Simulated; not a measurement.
# BH₃Br (doublet): wB97M-V, B2PLYP, RPA-PBE over a scan of the distance B1–H4 along a hydrogen transfer, cc-pVDZ, part 2 of 3

Gaussian basis; cc-pVDZ, all electrons in the functionals, frozen cores in the correlation of double hybrids and RPA.

**10. wB97M-V, 2.007 Å**

Contents of in.yaml:

```yaml
crystal:
  periodic: [false, false, false]
  atoms:
    - {symbol: B, position_ang: [-3.023725, 0.000000, 0.000000]}
    - {symbol: H, position_ang: [-3.620459, 1.033571, 0.000000]}
    - {symbol: H, position_ang: [-3.620459, -1.033571, 0.000000]}
    - {symbol: H, position_ang: [-1.016725, 0.000000, 0.000000]}
    - {symbol: Br, position_ang: [0.513275, 0.000000, 0.000000]}
basis:
  gaussian: {orbitals: cc-pVDZ}
magnetization: {spin_polarized: true, initial_magnetization: 1}
hamiltonian: {xc: {name: wB97M-V}}
output: {forces: true, orbitals: {seedname: orbitals}}
```

On the command line:

```console
$ dft run in.yaml --threads 1 --pin off --events-out ev --progress --plain --max-ram 2393MiB
```

Standard output:

```text
Functional definition: wB97M-V
  name "wB97M-V"
  cite "Mardirossian & Head-Gordon, J. Chem. Phys. 144, 214110 (2016) doi:10.1063/1.4952647"
  cite "Becke, J. Chem. Phys. 107, 8554 (1997) doi:10.1063/1.475007"
  cite "Vydrov & Van Voorhis, J. Chem. Phys. 133, 244103 (2010) doi:10.1063/1.3521275"
  # Of w^i u^j: cxij and so on, Table III.
  parameter omega = 0.3/bohr
  parameter cx = 0.15
  parameter cx01 = 1.007
  parameter cx10 = 0.259
  parameter css00 = 0.443
  parameter css04 = -1.437
  parameter css10 = -4.535
  parameter css20 = -3.390
  parameter css43 = 4.278
  parameter cos00 = 1.000
  parameter cos10 = 1.358
  parameter cos20 = 2.924
  parameter cos21 = -8.812
  parameter cos60 = -1.390
  parameter cos61 = 9.142
  parameter b = 6.0
  parameter c = 0.01
  gx(w, u) = 1 - cx + cx01*u + cx10*w
  gss(w, u) = css00 + css04*u^4 + css10*w + css20*w^2 + css43*w^4*u^3
  gos(w, u) = cos00 + cos10*w + (cos20 + cos21*u)*w^2 + (cos60 + cos61*u)*w^6
  exchange = spin_sum(e_x_unif_sr(omega)*gx(b97_w, b97_u_x)) + cx*exact_x_sr(omega) + exact_x_lr(omega)
  correlation = spin_sum(e_c_pw_mod_same_spin*gss(b97_w, b97_u_same))
      + integral(e_c_pw_mod_opposite_spin*gos(b97_w_opposite, b97_u_opposite)) + vv10(b, c)
579 factors; integrals over basis functions are off by at most 1.5e-3 eV
156 factors; integrals over basis functions are off by at most 1.4e-5 eV
mean field evaluation 1: about -70762.1650 eV, gradient 7.4e0 eV
mean field evaluation 2: about -70762.5732 eV, gradient 4.1e0 eV
mean field evaluation 4: about -70762.6881 eV, gradient 2.4e-1 eV
mean field evaluation 8: about -70762.7025 eV, gradient 2.0e-2 eV
mean field evaluation 16: about -70762.7025 eV, gradient 3.4e-5 eV
mean field -70762.70246341 eV, -2600.4813508479 hartree, gradient 3.4e-5 eV, S^2 0.752953; 0 other end points of the search recorded, 0 dependent functions left out
the calculation of the forces begins
reference -70762.70249784 eV, -2600.4813521131 hartree; 22, 21 occupied and 34, 35 virtual orbitals, 579 factors
Total energy: -70762.70249784 eV, -2600.4813521131 hartree
Atom 0 at    -3.023725     0.000000     0.000000 Å, force    -0.347497    -0.000000     0.000000 eV/Å
Atom 1 at    -3.620459     1.033571     0.000000 Å, force     0.335195     0.401105    -0.000000 eV/Å
Atom 2 at    -3.620459    -1.033571     0.000000 Å, force     0.335195    -0.401105    -0.000000 eV/Å
Atom 3 at    -1.016725     0.000000     0.000000 Å, force     0.573824     0.000000     0.000000 eV/Å
Atom 4 at     0.513275     0.000000     0.000000 Å, force    -0.896717    -0.000000     0.000000 eV/Å
Dipole moment:    -0.556953     0.000000     0.000000 e Å
```

Wall time 4.4 s (1 thread of Intel Xeon 6975P-C, shared host).

From the report: ⟨S²⟩ of the determinant 0.753 (pure doublet: 0.75).

From 1.194 Å: +77.2 kJ/mol.

**11. B2PLYP, 1.110 Å**

Contents of in.yaml:

```yaml
crystal:
  periodic: [false, false, false]
  atoms:
    - {symbol: B, position_ang: [-3.014080, 0.000000, 0.000000]}
    - {symbol: H, position_ang: [-3.610813, 1.033571, 0.000000]}
    - {symbol: H, position_ang: [-3.610814, -1.033571, 0.000000]}
    - {symbol: H, position_ang: [-1.904080, 0.000000, 0.000000]}
    - {symbol: Br, position_ang: [0.522920, 0.000000, 0.000000]}
basis:
  gaussian: {orbitals: cc-pVDZ}
magnetization: {spin_polarized: true, initial_magnetization: 1}
hamiltonian: {xc: {name: B2PLYP}}
correlation: {electrons: outside_noble_gas}
```

Launched as before.

Standard output, cut to the lines that bear on the results:

```text
Functional definition: B2PLYP
  name "B2PLYP"
  cite "Grimme, J. Chem. Phys. 124, 034108 (2006) doi:10.1063/1.2148954"
  cite "Becke, Phys. Rev. A 38, 3098 (1988) doi:10.1103/PhysRevA.38.3098"
  cite "Lee, Yang & Parr, Phys. Rev. B 37, 785 (1988) doi:10.1103/PhysRevB.37.785"
[...]
574 factors; integrals over basis functions are off by at most 1.1e-3 eV
[...]
mean field -70753.66262444 eV, -2600.1491428930 hartree, gradient 8.4e-7 eV, S^2 0.753187; 4 other end points of the search recorded, 0 dependent functions left out
15 core orbitals not correlated: weight in the atoms' cores, before any rotation towards them, 1.000 or more for the frozen orbitals, at most 0.000 for the correlated occupied ones
reference -70753.66275868 eV, -2600.1491478265 hartree; 7, 6 occupied and 34, 35 virtual orbitals, 574 factors
second order -6.21546300 eV of doubles, -0.00000000 eV of singles
Total energy: -70755.34093370 eV, -2600.2108196207 hartree
```

It took 3.2 s on 1 thread of Intel Xeon 6975P-C, shared host.

From the report: ⟨S²⟩ of the determinant 0.753 (pure doublet: 0.75).

**12. B2PLYP, 1.194 Å**

Contents of in.yaml:

```yaml
crystal:
  periodic: [false, false, false]
  atoms:
    - {symbol: B, position_ang: [-3.014978, 0.000000, 0.000000]}
    - {symbol: H, position_ang: [-3.611711, 1.033571, 0.000000]}
    - {symbol: H, position_ang: [-3.611711, -1.033571, 0.000000]}
    - {symbol: H, position_ang: [-1.821512, 0.000000, 0.000000]}
    - {symbol: Br, position_ang: [0.522022, 0.000000, 0.000000]}
basis:
  gaussian: {orbitals: cc-pVDZ}
magnetization: {spin_polarized: true, initial_magnetization: 1}
hamiltonian: {xc: {name: B2PLYP}}
correlation: {electrons: outside_noble_gas}
```

The command is unchanged.

Standard output, cut to the lines that bear on the results:

```text
Functional definition: B2PLYP
  name "B2PLYP"
  cite "Grimme, J. Chem. Phys. 124, 034108 (2006) doi:10.1063/1.2148954"
  cite "Becke, Phys. Rev. A 38, 3098 (1988) doi:10.1103/PhysRevA.38.3098"
  cite "Lee, Yang & Parr, Phys. Rev. B 37, 785 (1988) doi:10.1103/PhysRevB.37.785"
[...]
574 factors; integrals over basis functions are off by at most 1.2e-3 eV
[...]
mean field -70753.78051047 eV, -2600.1534751250 hartree, gradient 7.3e-6 eV, S^2 0.753605; 4 other end points of the search recorded, 0 dependent functions left out
15 core orbitals not correlated: weight in the atoms' cores, before any rotation towards them, 1.000 or more for the frozen orbitals, at most 0.000 for the correlated occupied ones
reference -70753.78064451 eV, -2600.1534800508 hartree; 7, 6 occupied and 34, 35 virtual orbitals, 574 factors
second order -6.26863114 eV of doubles, -0.00000000 eV of singles
Total energy: -70755.47317492 eV, -2600.2156793960 hartree
```

Wall time 2.5 s (1 thread of Intel Xeon 6975P-C, shared host).

From the report: ⟨S²⟩ of the determinant 0.754 (pure doublet: 0.75).

**13. B2PLYP, 1.310 Å**

Contents of in.yaml:

```yaml
crystal:
  periodic: [false, false, false]
  atoms:
    - {symbol: B, position_ang: [-3.016231, 0.000000, 0.000000]}
    - {symbol: H, position_ang: [-3.612964, 1.033571, 0.000000]}
    - {symbol: H, position_ang: [-3.612964, -1.033571, 0.000000]}
    - {symbol: H, position_ang: [-1.706231, 0.000000, 0.000000]}
    - {symbol: Br, position_ang: [0.520769, 0.000000, 0.000000]}
basis:
  gaussian: {orbitals: cc-pVDZ}
magnetization: {spin_polarized: true, initial_magnetization: 1}
hamiltonian: {xc: {name: B2PLYP}}
correlation: {electrons: outside_noble_gas}
```

The command is unchanged.

Standard output, cut to the lines that bear on the results:

```text
Functional definition: B2PLYP
  name "B2PLYP"
  cite "Grimme, J. Chem. Phys. 124, 034108 (2006) doi:10.1063/1.2148954"
  cite "Becke, Phys. Rev. A 38, 3098 (1988) doi:10.1103/PhysRevA.38.3098"
  cite "Lee, Yang & Parr, Phys. Rev. B 37, 785 (1988) doi:10.1103/PhysRevB.37.785"
[...]
574 factors; integrals over basis functions are off by at most 1.2e-3 eV
[...]
mean field -70753.67447085 eV, -2600.1495782407 hartree, gradient 3.8e-6 eV, S^2 0.755021; 4 other end points of the search recorded, 0 dependent functions left out
15 core orbitals not correlated: weight in the atoms' cores, before any rotation towards them, 1.000 or more for the frozen orbitals, at most 0.000 for the correlated occupied ones
reference -70753.67460443 eV, -2600.1495831496 hartree; 7, 6 occupied and 34, 35 virtual orbitals, 574 factors
second order -6.35916289 eV of doubles, -0.00000000 eV of singles
Total energy: -70755.39157841 eV, -2600.2126807795 hartree
```

Run time: 2 s. Hardware: 1 thread of Intel Xeon 6975P-C, shared host.

From the report: ⟨S²⟩ of the determinant 0.755 (pure doublet: 0.75).

From 1.194 Å: +7.9 kJ/mol.

**14. B2PLYP, 1.426 Å**

Contents of in.yaml:

```yaml
crystal:
  periodic: [false, false, false]
  atoms:
    - {symbol: B, position_ang: [-3.017478, 0.000000, 0.000000]}
    - {symbol: H, position_ang: [-3.614211, 1.033571, 0.000000]}
    - {symbol: H, position_ang: [-3.614211, -1.033571, 0.000000]}
    - {symbol: H, position_ang: [-1.591478, 0.000000, 0.000000]}
    - {symbol: Br, position_ang: [0.519522, 0.000000, 0.000000]}
basis:
  gaussian: {orbitals: cc-pVDZ}
magnetization: {spin_polarized: true, initial_magnetization: 1}
hamiltonian: {xc: {name: B2PLYP}}
correlation: {electrons: outside_noble_gas}
```

Launched as before.

Standard output, cut to the lines that bear on the results:

```text
Functional definition: B2PLYP
  name "B2PLYP"
  cite "Grimme, J. Chem. Phys. 124, 034108 (2006) doi:10.1063/1.2148954"
  cite "Becke, Phys. Rev. A 38, 3098 (1988) doi:10.1103/PhysRevA.38.3098"
  cite "Lee, Yang & Parr, Phys. Rev. B 37, 785 (1988) doi:10.1103/PhysRevB.37.785"
[...]
574 factors; integrals over basis functions are off by at most 1.5e-3 eV
[...]
mean field -70753.40889211 eV, -2600.1398184020 hartree, gradient 6.5e-6 eV, S^2 0.758618; 4 other end points of the search recorded, 0 dependent functions left out
15 core orbitals not correlated: weight in the atoms' cores, before any rotation towards them, 1.000 or more for the frozen orbitals, at most 0.000 for the correlated occupied ones
reference -70753.40902505 eV, -2600.1398232875 hartree; 7, 6 occupied and 34, 35 virtual orbitals, 574 factors
second order -6.46342469 eV of doubles, -0.00000000 eV of singles
Total energy: -70755.15414972 eV, -2600.2039554361 hartree
```

Run time: 2 s. Hardware: 1 thread of Intel Xeon 6975P-C, shared host.

From the report: ⟨S²⟩ of the determinant 0.759 (pure doublet: 0.75).

From 1.194 Å: +30.8 kJ/mol.

**15. B2PLYP, 1.542 Å**

Contents of in.yaml:

```yaml
crystal:
  periodic: [false, false, false]
  atoms:
    - {symbol: B, position_ang: [-3.018725, 0.000000, 0.000000]}
    - {symbol: H, position_ang: [-3.615459, 1.033571, 0.000000]}
    - {symbol: H, position_ang: [-3.615459, -1.033571, 0.000000]}
    - {symbol: H, position_ang: [-1.476725, 0.000000, 0.000000]}
    - {symbol: Br, position_ang: [0.518275, 0.000000, 0.000000]}
basis:
  gaussian: {orbitals: cc-pVDZ}
magnetization: {spin_polarized: true, initial_magnetization: 1}
hamiltonian: {xc: {name: B2PLYP}}
correlation: {electrons: outside_noble_gas}
```

Same command.

Standard output, cut to the lines that bear on the results:

```text
Functional definition: B2PLYP
  name "B2PLYP"
  cite "Grimme, J. Chem. Phys. 124, 034108 (2006) doi:10.1063/1.2148954"
  cite "Becke, Phys. Rev. A 38, 3098 (1988) doi:10.1103/PhysRevA.38.3098"
  cite "Lee, Yang & Parr, Phys. Rev. B 37, 785 (1988) doi:10.1103/PhysRevB.37.785"
[...]
577 factors; integrals over basis functions are off by at most 1.3e-3 eV
[...]
mean field -70753.10932969 eV, -2600.1288096862 hartree, gradient 8.1e-6 eV, S^2 0.765953; 4 other end points of the search recorded, 0 dependent functions left out
15 core orbitals not correlated: weight in the atoms' cores, before any rotation towards them, 1.000 or more for the frozen orbitals, at most 0.000 for the correlated occupied ones
reference -70753.10946204 eV, -2600.1288145498 hartree; 7, 6 occupied and 34, 35 virtual orbitals, 577 factors
second order -6.56579126 eV of doubles, -0.00000000 eV of singles
Total energy: -70754.88222568 eV, -2600.1939624120 hartree
```

Run time: 1.8 s. Hardware: 1 thread of Intel Xeon 6975P-C, shared host.

From the report: ⟨S²⟩ of the determinant 0.766 (pure doublet: 0.75).

From 1.194 Å: +57.0 kJ/mol.

**16. B2PLYP, 1.658 Å**

Contents of in.yaml:

```yaml
crystal:
  periodic: [false, false, false]
  atoms:
    - {symbol: B, position_ang: [-3.019973, 0.000000, 0.000000]}
    - {symbol: H, position_ang: [-3.616706, 1.033571, 0.000000]}
    - {symbol: H, position_ang: [-3.616706, -1.033571, 0.000000]}
    - {symbol: H, position_ang: [-1.361973, 0.000000, 0.000000]}
    - {symbol: Br, position_ang: [0.517027, 0.000000, 0.000000]}
basis:
  gaussian: {orbitals: cc-pVDZ}
magnetization: {spin_polarized: true, initial_magnetization: 1}
hamiltonian: {xc: {name: B2PLYP}}
correlation: {electrons: outside_noble_gas}
```

Same command.

Standard output, cut to the lines that bear on the results:

```text
Functional definition: B2PLYP
  name "B2PLYP"
  cite "Grimme, J. Chem. Phys. 124, 034108 (2006) doi:10.1063/1.2148954"
  cite "Becke, Phys. Rev. A 38, 3098 (1988) doi:10.1103/PhysRevA.38.3098"
  cite "Lee, Yang & Parr, Phys. Rev. B 37, 785 (1988) doi:10.1103/PhysRevB.37.785"
[...]
580 factors; integrals over basis functions are off by at most 1.5e-3 eV
[...]
mean field -70752.87859583 eV, -2600.1203303733 hartree, gradient 5.4e-6 eV, S^2 0.774337; 2 other end points of the search recorded, 0 dependent functions left out
15 core orbitals not correlated: weight in the atoms' cores, before any rotation towards them, 1.000 or more for the frozen orbitals, at most 0.000 for the correlated occupied ones
reference -70752.87872799 eV, -2600.1203352299 hartree; 7, 6 occupied and 34, 35 virtual orbitals, 580 factors
second order -6.64236820 eV of doubles, -0.00000000 eV of singles
Total energy: -70754.67216740 eV, -2600.1862429126 hartree
```

It took 1.5 s on 1 thread of Intel Xeon 6975P-C, shared host.

From the report: ⟨S²⟩ of the determinant 0.774 (pure doublet: 0.75).

From 1.194 Å: +77.3 kJ/mol.

**17. B2PLYP, 1.775 Å**

Contents of in.yaml:

```yaml
crystal:
  periodic: [false, false, false]
  atoms:
    - {symbol: B, position_ang: [-3.021231, 0.000000, 0.000000]}
    - {symbol: H, position_ang: [-3.617964, 1.033571, 0.000000]}
    - {symbol: H, position_ang: [-3.617964, -1.033571, 0.000000]}
    - {symbol: H, position_ang: [-1.246231, 0.000000, 0.000000]}
    - {symbol: Br, position_ang: [0.515769, 0.000000, 0.000000]}
basis:
  gaussian: {orbitals: cc-pVDZ}
magnetization: {spin_polarized: true, initial_magnetization: 1}
hamiltonian: {xc: {name: B2PLYP}}
correlation: {electrons: outside_noble_gas}
```

The command is unchanged.

Standard output, cut to the lines that bear on the results:

```text
Functional definition: B2PLYP
  name "B2PLYP"
  cite "Grimme, J. Chem. Phys. 124, 034108 (2006) doi:10.1063/1.2148954"
  cite "Becke, Phys. Rev. A 38, 3098 (1988) doi:10.1103/PhysRevA.38.3098"
  cite "Lee, Yang & Parr, Phys. Rev. B 37, 785 (1988) doi:10.1103/PhysRevB.37.785"
[...]
579 factors; integrals over basis functions are off by at most 1.7e-3 eV
[...]
mean field -70752.78892973 eV, -2600.1170352047 hartree, gradient 7.9e-6 eV, S^2 0.774037; 0 other end points of the search recorded, 0 dependent functions left out
15 core orbitals not correlated: weight in the atoms' cores, before any rotation towards them, 1.000 or more for the frozen orbitals, at most 0.000 for the correlated occupied ones
reference -70752.78906230 eV, -2600.1170400767 hartree; 7, 6 occupied and 34, 35 virtual orbitals, 579 factors
second order -6.67958358 eV of doubles, -0.00000000 eV of singles
Total energy: -70754.59254987 eV, -2600.1833170224 hartree
```

Run time: 1.3 s. Hardware: 1 thread of Intel Xeon 6975P-C, shared host.

From the report: ⟨S²⟩ of the determinant 0.774 (pure doublet: 0.75).

From 1.194 Å: +85.0 kJ/mol.

**18. B2PLYP, 1.891 Å**

Contents of in.yaml:

```yaml
crystal:
  periodic: [false, false, false]
  atoms:
    - {symbol: B, position_ang: [-3.022478, 0.000000, 0.000000]}
    - {symbol: H, position_ang: [-3.619211, 1.033571, 0.000000]}
    - {symbol: H, position_ang: [-3.619211, -1.033571, 0.000000]}
    - {symbol: H, position_ang: [-1.131478, 0.000000, 0.000000]}
    - {symbol: Br, position_ang: [0.514522, 0.000000, 0.000000]}
basis:
  gaussian: {orbitals: cc-pVDZ}
magnetization: {spin_polarized: true, initial_magnetization: 1}
hamiltonian: {xc: {name: B2PLYP}}
correlation: {electrons: outside_noble_gas}
```

Same command.

Standard output, cut to the lines that bear on the results:

```text
Functional definition: B2PLYP
  name "B2PLYP"
  cite "Grimme, J. Chem. Phys. 124, 034108 (2006) doi:10.1063/1.2148954"
  cite "Becke, Phys. Rev. A 38, 3098 (1988) doi:10.1103/PhysRevA.38.3098"
  cite "Lee, Yang & Parr, Phys. Rev. B 37, 785 (1988) doi:10.1103/PhysRevB.37.785"
[...]
578 factors; integrals over basis functions are off by at most 1.8e-3 eV
[...]
mean field -70752.84343467 eV, -2600.1190382242 hartree, gradient 6.0e-6 eV, S^2 0.764668; 0 other end points of the search recorded, 0 dependent functions left out
15 core orbitals not correlated: weight in the atoms' cores, before any rotation towards them, 1.000 or more for the frozen orbitals, at most 0.000 for the correlated occupied ones
reference -70752.84356806 eV, -2600.1190431264 hartree; 7, 6 occupied and 34, 35 virtual orbitals, 578 factors
second order -6.66590113 eV of doubles, -0.00000000 eV of singles
Total energy: -70754.64336137 eV, -2600.1851843104 hartree
```

It took 1.3 s on 1 thread of Intel Xeon 6975P-C, shared host.

From the report: ⟨S²⟩ of the determinant 0.765 (pure doublet: 0.75).

From 1.194 Å: +80.1 kJ/mol.

**19. B2PLYP, 2.007 Å**

Contents of in.yaml:

```yaml
crystal:
  periodic: [false, false, false]
  atoms:
    - {symbol: B, position_ang: [-3.023725, 0.000000, 0.000000]}
    - {symbol: H, position_ang: [-3.620459, 1.033571, 0.000000]}
    - {symbol: H, position_ang: [-3.620459, -1.033571, 0.000000]}
    - {symbol: H, position_ang: [-1.016725, 0.000000, 0.000000]}
    - {symbol: Br, position_ang: [0.513275, 0.000000, 0.000000]}
basis:
  gaussian: {orbitals: cc-pVDZ}
magnetization: {spin_polarized: true, initial_magnetization: 1}
hamiltonian: {xc: {name: B2PLYP}}
correlation: {electrons: outside_noble_gas}
```

Same command.

Standard output, cut to the lines that bear on the results:

```text
Functional definition: B2PLYP
  name "B2PLYP"
  cite "Grimme, J. Chem. Phys. 124, 034108 (2006) doi:10.1063/1.2148954"
  cite "Becke, Phys. Rev. A 38, 3098 (1988) doi:10.1103/PhysRevA.38.3098"
  cite "Lee, Yang & Parr, Phys. Rev. B 37, 785 (1988) doi:10.1103/PhysRevB.37.785"
[...]
579 factors; integrals over basis functions are off by at most 1.5e-3 eV
[...]
mean field -70752.95201096 eV, -2600.1230283294 hartree, gradient 4.5e-6 eV, S^2 0.756782; 0 other end points of the search recorded, 0 dependent functions left out
15 core orbitals not correlated: weight in the atoms' cores, before any rotation towards them, 1.000 or more for the frozen orbitals, at most 0.000 for the correlated occupied ones
reference -70752.95214522 eV, -2600.1230332633 hartree; 7, 6 occupied and 34, 35 virtual orbitals, 579 factors
second order -6.60363165 eV of doubles, -0.00000000 eV of singles
Total energy: -70754.73512576 eV, -2600.1885565898 hartree
```

It took 1.3 s on 1 thread of Intel Xeon 6975P-C, shared host.

From the report: ⟨S²⟩ of the determinant 0.757 (pure doublet: 0.75).

From 1.194 Å: +71.2 kJ/mol.

**20. RPA-PBE, 1.110 Å**

Contents of in.yaml:

```yaml
crystal:
  periodic: [false, false, false]
  atoms:
    - {symbol: B, position_ang: [-3.014080, 0.000000, 0.000000]}
    - {symbol: H, position_ang: [-3.610813, 1.033571, 0.000000]}
    - {symbol: H, position_ang: [-3.610814, -1.033571, 0.000000]}
    - {symbol: H, position_ang: [-1.904080, 0.000000, 0.000000]}
    - {symbol: Br, position_ang: [0.522920, 0.000000, 0.000000]}
basis:
  gaussian: {orbitals: cc-pVDZ}
magnetization: {spin_polarized: true, initial_magnetization: 1}
hamiltonian: {xc: {name: PBE}}
correlation: {method: rpa, electrons: outside_noble_gas}
```

Same command.

Standard output, cut to the lines that bear on the results:

```text
Functional definition: PBE
  name "PBE"
  cite "Perdew, Burke & Ernzerhof, Phys. Rev. Lett. 77, 3865 (1996) doi:10.1103/PhysRevLett.77.3865"
  parent pbe
[...]
574 factors; integrals over basis functions are off by at most 1.1e-3 eV
[...]
mean field -70755.91506203 eV, -2600.2319184479 hartree, gradient 9.5e-6 eV, S^2 0.751098; 12 other end points of the search recorded, 0 dependent functions left out
15 core orbitals not correlated: weight in the atoms' cores, before any rotation towards them, 1.000 or more for the frozen orbitals, at most 0.000 for the correlated occupied ones
reference -70714.97318505 eV, -2598.7273322204 hartree; 7, 6 occupied and 34, 35 virtual orbitals, 574 factors
Total energy: -70725.19901669 eV, -2599.1031246015 hartree
```

It took 4.4 s on 1 thread of Intel Xeon 6975P-C, shared host.

From the report: ⟨S²⟩ of the determinant 0.751 (pure doublet: 0.75).

**21. RPA-PBE, 1.194 Å**

Contents of in.yaml:

```yaml
crystal:
  periodic: [false, false, false]
  atoms:
    - {symbol: B, position_ang: [-3.014978, 0.000000, 0.000000]}
    - {symbol: H, position_ang: [-3.611711, 1.033571, 0.000000]}
    - {symbol: H, position_ang: [-3.611711, -1.033571, 0.000000]}
    - {symbol: H, position_ang: [-1.821512, 0.000000, 0.000000]}
    - {symbol: Br, position_ang: [0.522022, 0.000000, 0.000000]}
basis:
  gaussian: {orbitals: cc-pVDZ}
magnetization: {spin_polarized: true, initial_magnetization: 1}
hamiltonian: {xc: {name: PBE}}
correlation: {method: rpa, electrons: outside_noble_gas}
```

Launched as before.

Standard output, cut to the lines that bear on the results:

```text
Functional definition: PBE
  name "PBE"
  cite "Perdew, Burke & Ernzerhof, Phys. Rev. Lett. 77, 3865 (1996) doi:10.1103/PhysRevLett.77.3865"
  parent pbe
[...]
574 factors; integrals over basis functions are off by at most 1.2e-3 eV
[...]
mean field -70756.10325057 eV, -2600.2388342490 hartree, gradient 9.5e-6 eV, S^2 0.751148; 12 other end points of the search recorded, 0 dependent functions left out
15 core orbitals not correlated: weight in the atoms' cores, before any rotation towards them, 1.000 or more for the frozen orbitals, at most 0.000 for the correlated occupied ones
reference -70715.03538804 eV, -2598.7296181380 hartree; 7, 6 occupied and 34, 35 virtual orbitals, 574 factors
Total energy: -70725.31631957 eV, -2599.1074354030 hartree
```

Run time: 4.3 s. Hardware: 1 thread of Intel Xeon 6975P-C, shared host.

From the report: ⟨S²⟩ of the determinant 0.751 (pure doublet: 0.75).

(Continued in part 3 of 3.)
